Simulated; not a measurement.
# Al8Cu4HN: the cost of one run

Program: an electronic-structure code. Level of theory: DFT PBE, scalar-relativistic, plane waves, PAW. These are calculated values, not measurements.

## (1) The starting structure

Symmetry: P1, No. 1, triclinic system. The conventional cell has a = 4.877 Å, b = 4.935 Å, c = 26.524 Å, α = 90.00°, β = 90.00°, γ = 119.61°. Around Al (site symmetry 1) lie 2 Cu at 2.59 Å and 3 Al at 2.71 to 2.90 Å. Around Al (site symmetry 1) lie 4 Cu at 2.59 Å and 2 Al at 2.90 Å. Cu (site symmetry 1) has 2 Cu at 2.44 Å and 8 Al at 2.59 Å as nearest neighbours. Around Al (site symmetry 1) lie 4 Cu at 2.59 Å and 3 Al at 2.71 to 2.90 Å. Only part of the 14 independent sites is listed.

Coordinates:

```cif
data_structure
_symmetry_space_group_name_H-M 'P 1'
_symmetry_Int_Tables_number 1
_cell_length_a 4.8770
_cell_length_b 4.9346
_cell_length_c 26.5235
_cell_angle_alpha 90.000
_cell_angle_beta 90.000
_cell_angle_gamma 119.614
_cell_volume 554.94
loop_
_atom_site_label
_atom_site_type_symbol
_atom_site_fract_x
_atom_site_fract_y
_atom_site_fract_z
_atom_site_occupancy
Al1 Al 0.40810 0.81620 0.32047 1
Al2 Al 0.09190 0.18380 0.32047 1
Al3 Al 0.75000 0.50000 0.37161 1
Cu1 Cu 0.75000 0.00000 0.40134 1
Cu2 Cu 0.25000 0.00000 0.40134 1
Al4 Al 0.25000 0.50000 0.43107 1
Al5 Al 0.90810 0.81620 0.48221 1
Al6 Al 0.59190 0.18380 0.48221 1
Al7 Al 0.25000 0.50000 0.53336 1
Cu3 Cu 0.25000 0.00000 0.56309 1
Cu4 Cu 0.75000 0.00000 0.56309 1
Al8 Al 0.75000 0.50000 0.59281 1
N1 N 0.91667 0.83333 0.64183 1
H1 H 0.88041 0.78970 0.67953 1
```

Slab cut from the bulk at the bulk's listed lattice constants, lower half held.

## (2) Relaxing the atoms

input.yaml reads:

```yaml
crystal:
  lattice:
    - [4.877, 0.0, 0.0]
    - [-2.4385, 4.29001684, 0.0]
    - [0.0, 0.0, 26.5235302631]
  atoms:
    - { symbol: Al, position: [0.4081, 0.8162, 0.3204701605] }
    - { symbol: Al, position: [0.0919, 0.1838, 0.3204701605] }
    - { symbol: Al, position: [0.75, 0.5, 0.3716135523] }
    - { symbol: Cu, position: [0.75, 0.0, 0.4013420597] }
    - { symbol: Cu, position: [0.25, 0.0, 0.4013420597] }
    - { symbol: Al, position: [0.25, 0.5, 0.4310705765] }
    - { symbol: Al, position: [0.9081, 0.8162, 0.4822139683] }
    - { symbol: Al, position: [0.5919, 0.1838, 0.4822139683] }
    - { symbol: Al, position: [0.25, 0.5, 0.5333573602] }
    - { symbol: Cu, position: [0.25, 0.0, 0.563085877] }
    - { symbol: Cu, position: [0.75, 0.0, 0.563085877] }
    - { symbol: Al, position: [0.75, 0.5, 0.5928143843] }
    - { symbol: "N", position: [0.9166666667, 0.8333333333, 0.6418274677], spin: 2.0 }
    - { symbol: H, position: [0.8804104619, 0.7896987753, 0.6795298395] }
basis:
  ecutwfc: 600.0
  fft_grid_basis: typed
kpoints:
  mp_grid: { grid: [6, 6, 1] }
hamiltonian:
  xc: pbe
  pseudopotentials: { kind: paw }
scf:
  occupations: { method: gaussian, width: 0.1 }
output:
  forces: true
  eigenvalues: true
  populations: true
efield:
  axis: 3
  dipole_correction: true
  ramp_width: 0.04
magnetization:
  spin_polarized: true
relax:
  adjacent_minimum: "off"
  f_tol: 0.04
  max_steps: 40
  constraints: [{ sites: [0, 1, 2, 3, 4, 5] }]
```

Launch:

```sh
> dft run input.yaml --threads 2 --pin off --max-ram 4423MiB --backend cpu --events-out ev --progress --plain --runs-dir out
```

What time and memory should one allow on 2 threads of AMD EPYC 9R45 (Zen 5), shared host?

About 7 min, with a peak of 2.4 GiB.
